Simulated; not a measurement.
# ZnW7: one candidate of a structure search, part 3 of 4

The task: take a trial cell of ZnW7 to zero force and stress.

DFT PBE, scalar-relativistic, plane waves, PAW. The steps go on from the part before.

**4. Full relaxation**

The end of the coarse run is made exact in the group found at a tolerance of 0.06 Å and reduced to its primitive cell.

The input, input.yaml:

```yaml
crystal:
  lattice:
    - [5.7919521115, 0.0, 0.0]
    - [0.0, 5.7919521115, 0.0]
    - [0.0, 0.0, 5.7919521115]
  atoms:
    - { symbol: Zn, position: [0.0, 0.0, 0.0] }
    - { symbol: W, position: [0.2467346777, 0.2467346777, 0.2467346777] }
    - { symbol: W, position: [0.0, 0.5, 0.5] }
    - { symbol: W, position: [0.5, 0.5, 0.0] }
    - { symbol: W, position: [0.5, 0.0, 0.5] }
    - { symbol: W, position: [0.7532653223, 0.2467346777, 0.7532653223] }
    - { symbol: W, position: [0.7532653223, 0.7532653223, 0.2467346777] }
    - { symbol: W, position: [0.2467346777, 0.7532653223, 0.7532653223] }
basis:
  ecutwfc: 420
kpoints:
  mp_grid: { grid: [8, 8, 8] }
hamiltonian:
  xc: pbe
scf:
  occupations: { method: gaussian, width: 0.1 }
output:
  forces: true
  stress: true
  eigenvalues: true
  write_density: true
  write_potential: true
  elf: true
  volumetric_format: npy
relax:
  adjacent_minimum: "off"
  f_tol: 0.01
  max_steps: 80
  cell: { stress_tol: 0.05 }
```

Started as:

```console
$ dft run input.yaml --threads 1 --pin off --max-ram 2560MiB --backend cpu --events-out ev --progress --plain --runs-dir out
```

Output:

```text
Warning: RAYON_NUM_THREADS=1 ignored (pool sized by the plan → 1); use --threads N
Engine: dft, x86_64-unknown-linux-gnu
Pseudopotentials: kind: paw
Pseudopotential: Zn, paw, valence charge 12, recommended cutoff 420 eV (normal), Zn.paw
Pseudopotential: W, paw, valence charge 14, recommended cutoff 420 eV (normal), W.paw
Functional definition: PBE
  parameter kappa = 0.804
  parameter beta = 0.06672455060314922
  exchange = pbe_x(kappa = kappa, mu = beta*pi^2/3)
  correlation = pbe_c(beta = beta)
Crystal: 8 atoms, lattice volume = 194.301 Å³
Basis set: ecut = 420 eV, 3791 PW (Γ), exchange–correlation on 80×80×80 points (8 copies of the dense FFT grid, shifted against one another)
Bands: 66, of which v1, the nominal top of the filled ones, is band 55 counted from 1 (54 counted from 0)
Symmetry: 24 space group operations
Space group: P-43m (ITA 215), of the structure as read, at distance tolerance 5.8e-5 Å
k-points: 35 of 512 (time reversal used)
Non-local potential: Zn, projectors of the file, l = 0: 2, l = 1: 2, l = 2: 3, l = 3: 1
Non-local potential: W, projectors of the file, l = 0: 3, l = 1: 2, l = 2: 2, l = 3: 1
PAW form: soft (Blöchl's): semilocal exchange-correlation on the pseudo side does not see the compensation charge
PAW one-centre angular grid: Zn, 590 points (default); XC on 64 Gauss nodes
PAW one-centre angular grid: W, 590 points (default); XC on 64 Gauss nodes
Initial density: superposition of atomic densities (neutral atoms: chi_scale 0, normalization atom), corrected by the library's trained network
Initial wavefunctions: pseudopotential atomic-orbital guess
Functional: x = pbe(κ = 0.804, μ = 0.2195149727645171), c = pbe(β = 0.06672455060314922)
SCF iter   1: F=—  HF=-75992.336976 eV  |F-HF|=—  |Δ(HF+E_count)|=         —  Δρ=7.28e-3  dr2=8.81e-2  ethr=1.77e-3  ⟨swp⟩=5.5  Hψ=8869  notcnv=0
preconditioner: auto → Kerker (q_TF=auto, 2.481 Å⁻¹)  [metal: Δε(μ)=0.001 eV  Ē_g=4.248 eV  σ=0.100 eV  W_gap=0.00  n_scr=56 (ndim 8)  ℏωp=19.6 eV  f_vac=0.000  D(μ)=14.94/eV (n_scr^D=170)]
SCF iter   2: F=—  HF=-75992.326272 eV  |F-HF|=—  |Δ(HF+E_count)|=   1.07e-2  Δρ=3.18e-3  dr2=1.62e-2  ethr=8.01e-5  ⟨swp⟩=2.0  Hψ=2894  notcnv=0  defer=1
SCF iter   3: F=—  HF=-75992.325528 eV  |F-HF|=—  |Δ(HF+E_count)|=   7.44e-4  Δρ=1.76e-3  dr2=6.01e-3  ethr=1.47e-5  ⟨swp⟩=2.3  Hψ=2948  notcnv=0  defer=1
SCF iter   4: F=—  HF=-75992.324713 eV  |F-HF|=—  |Δ(HF+E_count)|=   8.15e-4  Δρ=5.05e-4  dr2=7.22e-4  ethr=5.47e-6  ⟨swp⟩=2.0  Hψ=2772  notcnv=0  defer=1
SCF iter   5: F=—  HF=-75992.324869 eV  |F-HF|=—  |Δ(HF+E_count)|=   1.56e-4  Δρ=1.81e-4  dr2=1.15e-4  ethr=6.57e-7  ⟨swp⟩=2.0  Hψ=3150  notcnv=0  defer=1
SCF iter   6: F=—  HF=-75992.324866 eV  |F-HF|=—  |Δ(HF+E_count)|=   2.85e-6  Δρ=7.80e-5  dr2=2.04e-5  ethr=1.04e-7  ⟨swp⟩=2.0  Hψ=2579  notcnv=0  defer=1
SCF iter   7: F=—  HF=-75992.324725 eV  |F-HF|=—  |Δ(HF+E_count)|=   1.41e-4  Δρ=3.08e-5  dr2=1.95e-6  ethr=1.86e-8  ⟨swp⟩=2.1  Hψ=2992  notcnv=0  defer=1
SCF iter   8: F=-75992.324725 eV  HF=-75992.324725 eV  |F-HF|=3.75e-8  |Δ(HF+E_count)|=   5.58e-7  Δρ=6.81e-6  dr2=9.69e-8  ethr=9.09e-11  ⟨swp⟩=13.0  Hψ=16357  notcnv=0
SCF 1 converged in 8 iterations: F = -75992.324725 eV  dr2 = 9.69e-8
relax step   1: F+E_penalty+E_count = -75992.32472517 eV  Δ(F+E_penalty+E_count) = +0.000e0 eV  max|allowed force component| = 2.822e-3 eV/Å  Δτ_max = 0.0000 Å  P = +0.119 GPa  Ω = 194.301 Å³  (8 SCF iters, dr2 threshold 1.00e-7 eV, accepted)
Crystal: 8 atoms, lattice volume = 194.682 Å³
Initial density: handed on by an earlier stage of this run
Initial wavefunctions: those handed on with the density
iter 1 solved again at ethr=1.25e-7 eV; its pass at ethr=3.10e-3 eV (dr2=1.37e-4 eV) is discarded
SCF iter   1: F=—  HF=-75992.324785 eV  |F-HF|=—  |Δ(HF+E_count)|=         —  Δρ=1.71e-4  dr2=1.23e-4  ethr=1.25e-7  ⟨swp⟩=2.0  Hψ=9596  notcnv=0
preconditioner: auto → Kerker (q_TF=auto, 2.481 Å⁻¹)  [metal: Δε(μ)=0.003 eV  Ē_g=4.284 eV  σ=0.100 eV  W_gap=0.02  n_scr=56 (ndim 8)  ℏωp=19.6 eV  f_vac=0.000  D(μ)=15.28/eV (n_scr^D=178)]
SCF iter   2: F=—  HF=-75992.324785 eV  |F-HF|=—  |Δ(HF+E_count)|=   1.29e-7  Δρ=8.31e-5  dr2=2.75e-5  ethr=1.11e-7  ⟨swp⟩=1.0  Hψ=2310  notcnv=0
SCF iter   3: F=—  HF=-75992.324635 eV  |F-HF|=—  |Δ(HF+E_count)|=   1.50e-4  Δρ=4.93e-5  dr2=4.39e-6  ethr=2.50e-8  ⟨swp⟩=2.1  Hψ=3185  notcnv=0
SCF iter   4: F=—  HF=-75992.324633 eV  |F-HF|=—  |Δ(HF+E_count)|=   1.41e-6  Δρ=1.67e-5  dr2=8.94e-7  ethr=3.99e-9  ⟨swp⟩=2.0  Hψ=2971  notcnv=0
SCF iter   5: F=—  HF=-75992.324633 eV  |F-HF|=—  |Δ(HF+E_count)|=   4.58e-8  Δρ=6.84e-6  dr2=1.40e-7  ethr=8.13e-10  ⟨swp⟩=2.0  Hψ=3246  notcnv=0
SCF iter   6: F=-75992.324633 eV  HF=-75992.324633 eV  |F-HF|=2.81e-9  |Δ(HF+E_count)|=   1.06e-8  Δρ=1.36e-6  dr2=3.58e-9  ethr=3.24e-11  ⟨swp⟩=8.0  Hψ=13701  notcnv=0
SCF 2 converged in 6 iterations: F = -75992.324633 eV  dr2 = 3.58e-9
relax step   2: F+E_penalty+E_count = -75992.32463328 eV  Δ(F+E_penalty+E_count) = +9.189e-5 eV  max|allowed force component| = 3.980e-3 eV/Å  Δτ_max = 0.0006 Å  P = -0.111 GPa  Ω = 194.682 Å³  energy of the carried Pulay correction = -9.925e-5 eV  (6 SCF iters, dr2 threshold 3.56e-8 eV, accepted)
Crystal: 8 atoms, lattice volume = 194.499 Å³
iter 1 solved again at ethr=3.30e-8 eV; its pass at ethr=3.10e-3 eV (dr2=3.63e-5 eV) is discarded
SCF iter   1: F=—  HF=-75992.324891 eV  |F-HF|=—  |Δ(HF+E_count)|=         —  Δρ=8.93e-5  dr2=3.33e-5  ethr=3.30e-8  ⟨swp⟩=2.0  Hψ=9605  notcnv=0
preconditioner: auto → Kerker (q_TF=auto, 2.481 Å⁻¹)  [metal: Δε(μ)=0.003 eV  Ē_g=4.286 eV  σ=0.100 eV  W_gap=0.01  n_scr=56 (ndim 8)  ℏωp=19.6 eV  f_vac=0.000  D(μ)=15.25/eV (n_scr^D=178)]
SCF iter   2: F=—  HF=-75992.324759 eV  |F-HF|=—  |Δ(HF+E_count)|=   1.32e-4  Δρ=4.34e-5  dr2=7.18e-6  ethr=3.03e-8  ⟨swp⟩=1.0  Hψ=2310  notcnv=0
SCF iter   3: F=—  HF=-75992.324750 eV  |F-HF|=—  |Δ(HF+E_count)|=   9.01e-6  Δρ=2.40e-5  dr2=1.05e-6  ethr=6.52e-9  ⟨swp⟩=2.1  Hψ=3114  notcnv=0
SCF iter   4: F=—  HF=-75992.324750 eV  |F-HF|=—  |Δ(HF+E_count)|=   3.42e-7  Δρ=8.23e-6  dr2=2.15e-7  ethr=9.52e-10  ⟨swp⟩=2.0  Hψ=2992  notcnv=0
SCF iter   5: F=—  HF=-75992.324750 eV  |F-HF|=—  |Δ(HF+E_count)|=   1.32e-8  Δρ=3.26e-6  dr2=3.37e-8  ethr=1.95e-10  ⟨swp⟩=2.0  Hψ=3240  notcnv=0
SCF iter   6: F=-75992.324750 eV  HF=-75992.324750 eV  |F-HF|=6.55e-10  |Δ(HF+E_count)|=   2.59e-9  Δρ=6.78e-7  dr2=9.10e-10  ethr=2.79e-11  ⟨swp⟩=7.9  Hψ=12662  notcnv=0
SCF 3 converged in 6 iterations: F = -75992.324750 eV  dr2 = 9.10e-10
relax step   3: F+E_penalty+E_count = -75992.32474979 eV  Δ(F+E_penalty+E_count) = -1.165e-4 eV  max|allowed force component| = 4.383e-4 eV/Å  Δτ_max = 0.0004 Å  P = +0.001 GPa  Ω = 194.499 Å³  energy of the carried Pulay correction = -5.157e-5 eV  (6 SCF iters, dr2 threshold 3.06e-8 eV, accepted)
Initial wavefunctions: pseudopotential atomic-orbital guess (no wavefunctions were taken with the density)
iter 1 solved again at ethr=9.02e-7 eV; its pass at ethr=3.10e-3 eV (dr2=9.92e-4 eV) is discarded
SCF iter   1: F=—  HF=-75992.324928 eV  |F-HF|=—  |Δ(HF+E_count)|=         —  Δρ=2.66e-6  dr2=9.04e-9  ethr=9.02e-7  ⟨swp⟩=2.3  Hψ=13619  notcnv=0
eigensolver tolerance schedule: the retry pair's looser diagonalisation over-reported the residual by 109829.19 of it (diagonalisation noise at an unbounded share of the residual, at the tolerance the schedule requests for it); recorded, not acted on — ethr = c·dr2/N_el stays at c = 1.0e-1
preconditioner: auto → Kerker (q_TF=auto, 2.481 Å⁻¹)  [metal: Δε(μ)=0.002 eV  Ē_g=4.286 eV  σ=0.100 eV  W_gap=0.01  n_scr=56 (ndim 8)  ℏωp=19.6 eV  f_vac=0.000  D(μ)=15.25/eV (n_scr^D=178)]
SCF iter   2: F=—  HF=-75992.324790 eV  |F-HF|=—  |Δ(HF+E_count)|=   1.38e-4  Δρ=1.16e-6  dr2=1.49e-9  ethr=8.21e-12  ⟨swp⟩=4.1  Hψ=6119  notcnv=0
SCF iter   3: F=—  HF=-75992.324790 eV  |F-HF|=—  |Δ(HF+E_count)|=  5.82e-11  Δρ=7.16e-7  dr2=6.60e-10  ethr=1.35e-12  ⟨swp⟩=2.0  Hψ=2485  notcnv=0
SCF iter   4: F=—  HF=-75992.324790 eV  |F-HF|=—  |Δ(HF+E_count)|=  1.31e-10  Δρ=2.75e-7  dr2=8.82e-11  ethr=1.00e-12  ⟨swp⟩=2.0  Hψ=3194  notcnv=0
iter 5 did not close the SCF: its close was put off for the readings that it lacked (scf_convergence_deferred on its scf_iter line)
SCF iter   5: F=-75992.324790 eV  HF=-75992.324790 eV  |F-HF|=1.46e-11  |Δ(HF+E_count)|=  2.91e-11  Δρ=9.66e-8  dr2=2.04e-11  ethr=1.00e-12  ⟨swp⟩=2.0  Hψ=2485  notcnv=0
SCF iter   6: F=-75992.324790 eV  HF=-75992.324790 eV  |F-HF|=5.82e-11  |Δ(HF+E_count)|=  4.37e-11  Δρ=4.64e-8  dr2=4.83e-12  ethr=1.00e-12  ⟨swp⟩=5.2  Hψ=9738  notcnv=0
SCF 4 converged in 6 iterations: F = -75992.324790 eV  dr2 = 4.83e-12
relax step   4: F+E_penalty+E_count = -75992.32479046 eV  Δ(F+E_penalty+E_count) = -4.067e-5 eV  max|allowed force component| = 4.358e-4 eV/Å  Δτ_max = 0.0000 Å  P = +0.001 GPa  Ω = 194.499 Å³  stress off target by 6.54e-4 GPa  SCF on the basis re-selected at this cell (its energy is not comparable with the rows above)  (6 SCF iters)
basis re-selected at this cell: Δ(F+E_penalty+E_count) = -4.067e-5 eV, ΔP = +0.000 GPa vs the last step (what re-selecting the basis moved, of the pressure what is left beyond the Pulay correction that the steps carried, after the strain that the cell walked since its last selection, with what the two solves' SCF thresholds leave and, on support functions, any second-order correction that the steps lacked; it is no measure of the basis error at this ecutwfc). This SCF's stress stands 6.54e-4 GPa from its target on what of the cell is left free (relax.cell.stress_tol is 5.00e-2 GPa) and its largest allowed force component is 4.36e-4 eV/Å (relax.f_tol is 1.00e-2 eV/Å): within both
SCF converged after 6 iterations
Free energy (F): -75992.324790 eV
Harris-Foulkes:  -75992.324790 eV  (|F-HF|=5.82e-11)
Internal energy: -75992.248521 eV  (E = F + TS)
E sigma→0 (E₀):  -75992.286656 eV
Entropy (-TS):   -0.076269 eV (-9.534 meV/atom)
Fermi energy:    11.771877 eV
--- Per-component energies (eV) ---
  E_band       = -1456.407146
  E_kinetic    = 3251.968405
  E_local      = -9604.558454  (includes V_loc(G=0)·N_el)
  E_nonlocal   = 640.299380
  E_hartree    = 3604.458655
  E_xc         = -1984.140468
  E_vxc        = -1695.207312  (∫ρ·V_xc dr)
  E_paw        = -61760.006461  (= ΣΔE_a)
  E_vpaw       = -1257.825550  (= ΣTr[D̂ρ^β])
  E_aug_tail   = -0.000806  (compensation charges beyond the density's cutoff)
  E_ewald      = -10140.268773
  E_smearing   = -0.076269  (= −TS)
  E_closure    = 0.000000  (closes the sum)
  Σ components = -75992.324790   (vs F -75992.324790, Δ=0.00e0)
--- Forces (eV/Å), atoms counted from 1 ---
  atom   1  Zn    -0.00000000    -0.00000000    -0.00000000
  atom   2  W      0.00043577     0.00043577     0.00043577
  atom   3  W     -0.00000000    -0.00000000    -0.00000000
  atom   4  W     -0.00000000    -0.00000000    -0.00000000
  atom   5  W     -0.00000000    -0.00000000    -0.00000000
  atom   6  W     -0.00043577     0.00043577    -0.00043577
  atom   7  W     -0.00043577    -0.00043577     0.00043577
  atom   8  W      0.00043577    -0.00043577    -0.00043577
  max |Σ_I F_I| component: 8.92e-17 eV/Å
--- Stress (GPa, compression-positive) ---
        0.000654      -0.000000      -0.000000
       -0.000000       0.000654       0.000000
        0.000000       0.000000       0.000654
  P = ⅓ Tr σ = 0.0007 GPa (0.007 kbar)
--- Band table (eV; the first three rows and the last of 35) ---
  k-point 0: bands = ["-61.5306", "-61.4891", "-61.4891", "-61.4891", "-61.0788", "-61.0788", "-61.0356", "-26.2692", "-26.2692", "-26.2692", "-26.1357", "-26.1357", "-26.1357", "-26.0112", "-26.0112", "-26.0112", "-25.9009", "-25.7533", "-25.7533", "-25.2895", "-25.2895", "-25.2895", "-24.9790", "-24.9790", "-24.9790", "-24.8944", "-24.8944", "-24.8944", "4.2816", "4.2816", "4.2816", "4.3746", "4.3746", "5.2091", "8.3139", "9.0754", "9.0754", "9.0754", "9.2456", "9.2456", "9.4148", "10.1975", "10.1975", "10.1975", "10.3193", "10.3193", "10.5658", "10.5658", "10.5658", "10.6245", "10.6245", "10.6245", "10.8441", "10.8441", "11.8807", "11.8807", "11.8807", "12.7514", "12.7514", "12.7514", "12.8657", "14.5825", "14.5825", "14.5825", "14.9923", "14.9923"]
  k-point 1: bands = ["-61.5293", "-61.4907", "-61.4891", "-61.4891", "-61.0788", "-61.0772", "-61.0370", "-26.2699", "-26.2656", "-26.2656", "-26.1378", "-26.1378", "-26.1352", "-26.0149", "-26.0149", "-26.0124", "-25.8962", "-25.7604", "-25.7524", "-25.2852", "-25.2852", "-25.2831", "-24.9825", "-24.9784", "-24.9784", "-24.8972", "-24.8972", "-24.8947", "4.2806", "4.2814", "4.2814", "4.3746", "4.3752", "5.2919", "8.2466", "9.0081", "9.0689", "9.0689", "9.2177", "9.2557", "9.3841", "9.8311", "10.2121", "10.2121", "10.2788", "10.3822", "10.5506", "10.5506", "10.5756", "10.6629", "10.6990", "10.6990", "10.9956", "11.2002", "11.8594", "11.8901", "11.8901", "12.3874", "12.6765", "12.6765", "13.1793", "14.4098", "14.4098", "14.4778", "14.8549", "14.9945"]
  k-point 2: bands = ["-61.5257", "-61.4949", "-61.4891", "-61.4891", "-61.0788", "-61.0728", "-61.0407", "-26.2713", "-26.2559", "-26.2559", "-26.1438", "-26.1438", "-26.1339", "-26.0236", "-26.0236", "-26.0153", "-25.8827", "-25.7792", "-25.7501", "-25.2750", "-25.2750", "-25.2674", "-24.9913", "-24.9764", "-24.9764", "-24.9042", "-24.9042", "-24.8955", "4.2784", "4.2809", "4.2809", "4.3746", "4.3767", "5.5329", "7.9143", "8.9145", "8.9959", "9.0541", "9.0541", "9.2810", "9.4456", "9.6708", "10.1798", "10.2453", "10.2453", "10.3342", "10.5459", "10.5459", "10.5921", "10.8729", "10.8729", "10.9352", "11.2378", "11.5546", "11.7883", "11.9058", "11.9058", "12.0246", "12.4789", "12.4789", "13.3541", "14.0780", "14.0780", "14.2924", "14.6304", "15.0880"]
  k-point 34: bands = ["-61.5038", "-61.5038", "-61.5038", "-61.4893", "-61.0635", "-61.0635", "-61.0635", "-26.1711", "-26.1711", "-26.1711", "-26.1425", "-26.1242", "-26.1242", "-26.1242", "-26.1235", "-26.1235", "-25.8625", "-25.8625", "-25.8625", "-25.1072", "-25.0858", "-25.0858", "-25.0858", "-24.9996", "-24.9996", "-24.9996", "-24.9596", "-24.9596", "4.2799", "4.2799", "4.2799", "4.3847", "4.3847", "6.6822", "8.1978", "8.1978", "8.1978", "9.8110", "9.8110", "9.8110", "9.8289", "10.0189", "10.0189", "10.0189", "10.0313", "10.0313", "10.0313", "10.3944", "10.3944", "10.4925", "10.4925", "10.4925", "11.0125", "11.0915", "11.0915", "11.0915", "11.8261", "11.8261", "12.9112", "12.9112", "12.9112", "13.9643", "13.9643", "13.9643", "14.4920", "14.4920"]
--- Relaxed structure (3 steps of the walk, 3 accepted, 1 SCFs on fresh bases) ---
  F+E_penalty+E_count = -75992.32479046 eV   max|allowed force component| = 4.358e-4 eV/Å   (the final SCF, on the basis selected at the relaxed cell)
  cell:  # Å, volume = 194.4988 Å³
    - [5.7939176805961585, 6.419766481290786e-35, -2.4395112628904986e-33]
    - [1.925929944387236e-34, 5.7939176805961585, -1.5407439555097887e-33]
    - [-1.925929944387236e-33, -1.3922868556299391e-33, 5.7939176805961585]
  atoms:
    - { symbol: Zn, position: [-3.509834049514897e-21, 1.1699446831716233e-21, -8.312956958687882e-36] }
    - { symbol: W, position: [0.24670963314236657, 0.24670963314236657, 0.24670963314236657] }
    - { symbol: W, position: [-3.509834049515081e-21, 0.49999999999999994, 0.49999999999999994] }
    - { symbol: W, position: [0.49999999999999994, 0.49999999999999994, 1.9396899570271878e-35] }
    - { symbol: W, position: [0.49999999999999994, 1.169944683171551e-21, 0.49999999999999994] }
    - { symbol: W, position: [0.7532903668576333, 0.24670963314236657, 0.7532903668576333] }
    - { symbol: W, position: [0.7532903668576333, 0.7532903668576333, 0.24670963314236657] }
    - { symbol: W, position: [0.24670963314236657, 0.7532903668576333, 0.7532903668576333] }
```

Wall time 2 min (1 thread of Intel Xeon at 2.80GHz (Skylake/Cascade Lake), shared host); peak memory 0.69 GiB.

Step by step:

```
step  energy from step 1 (eV/cell)  largest force component (eV/Å)  pressure (GPa)  volume (Å³)
   1                        0.0000                          0.0028            0.12       194.30
   2                        0.0001                          0.0040           -0.11       194.68
   3                        0.0000                          0.0004            0.00       194.50
   4                       -0.0001                          0.0004            0.00       194.50
```

Step 1 is the start. Step 4 repeats the geometry before it on a plane-wave basis chosen anew for that cell, so its energy need not be comparable with the rows above.

|  | before | after | change |
| --- | --- | --- | --- |
| a (Å) | 5.792 | 5.794 | 0.0 % |
| b (Å) | 5.792 | 5.794 | 0.0 % |
| c (Å) | 5.792 | 5.794 | 0.0 % |
| volume (Å³/atom) | 24.29 | 24.31 | +0.1 % |
| shortest distance (Å) | 2.475 | 2.476 | 0.0 % |
| space group (0.01 Å) | P-43m | P-43m | same |

Forces and stress were held to the start's 24 operations: a distortion of lower symmetry was not tested.

Density in a lattice plane of the grid's cell (edges 5.79 and 5.79 Å, at 0.000 of the third edge), which holds Zn and W.

Values in e/Å³, 12 rows by 12 columns:
```
 5.93  1.49  0.32  0.14  0.08  0.05  0.05  0.05  0.08  0.14  0.32  1.49
 0.44  0.32  0.21  0.15  0.11  0.09  0.08  0.09  0.11  0.15  0.21  0.32
 0.15  0.14  0.15  0.16  0.18  0.19  0.19  0.19  0.18  0.16  0.15  0.14
 0.07  0.08  0.11  0.18  0.30  0.54  0.80  0.54  0.30  0.18  0.11  0.08
 0.04  0.05  0.09  0.19  0.54  2.88  4.67  2.88  0.54  0.19  0.09  0.05
 0.04  0.05  0.08  0.19  0.80  4.67  4.17  4.67  0.80  0.19  0.08  0.05
 0.04  0.05  0.09  0.19  0.54  2.88  4.67  2.88  0.54  0.19  0.09  0.05
 0.07  0.08  0.11  0.18  0.30  0.54  0.80  0.54  0.30  0.18  0.11  0.08
 0.15  0.14  0.15  0.16  0.18  0.19  0.19  0.19  0.18  0.16  0.15  0.14
 0.44  0.32  0.21  0.15  0.11  0.09  0.08  0.09  0.11  0.15  0.21  0.32
 5.93  1.49  0.32  0.14  0.08  0.05  0.05  0.05  0.08  0.14  0.32  1.49
45.25  5.93  0.44  0.15  0.07  0.04  0.04  0.04  0.07  0.15  0.44  5.93
```
Columns run along the first of these edges and rows up along the second, over one cell in 12 and 12 even steps from the bottom left corner. Atoms in the plane (fractional): Zn at (1.00, 1.00), W at (0.50, 0.50).

ELF in the same plane.

Ten even steps from ' ' (0.00) to '@' (0.70):
```
    ..::--++++--::..............::--++++--::..  
....::--==++==--::::..........::::--==++==--::..
----====++==--::::::::::::::::::::::--==++====--
====++++==--::::--==============--::::--==++++==
++++====--::::--==++====--====++==--::::--====++
--------::----++++++==--::--==++++++----::------
::::::::::--++++++====++++++====++++++--::::::::
......::--==++====++%%@@@@@@%%++====++==--::....
......::--====----##@@##++##@@##----====--::....
......::--==--::==%%@@==  ==@@%%==::--==--::....
......::--====----##@@##++##@@##----====--::....
......::--==++====++%%@@@@@@%%++====++==--::....
::::::::::--++++++====++++++====++++++--::::::::
--------::----++++++==--::--==++++++----::------
++++====--::::--==++====--====++==--::::--====++
====++++==--::::--==============--::::--==++++==
----====++==--::::::::::::::::::::::--==++====--
....::--==++==--::::..........::::--==++==--::..
    ..::--++++--::..............::--++++--::..  
      ::--==++==::..............::==++==--::    
```
Columns run along the first of these edges and rows up along the second, over one cell in 24 and 20 even steps from the bottom left corner. Atoms in the plane (fractional): Zn at (1.00, 1.00), W at (0.50, 0.50).

Both are smooth fields of the valence electrons: close to the nuclei they are not physical.

Maxima of ELF outside the ion cores: 0.54 on the W–W line, 1.3 Å from W.

(Part 3 of 4 ends here.)
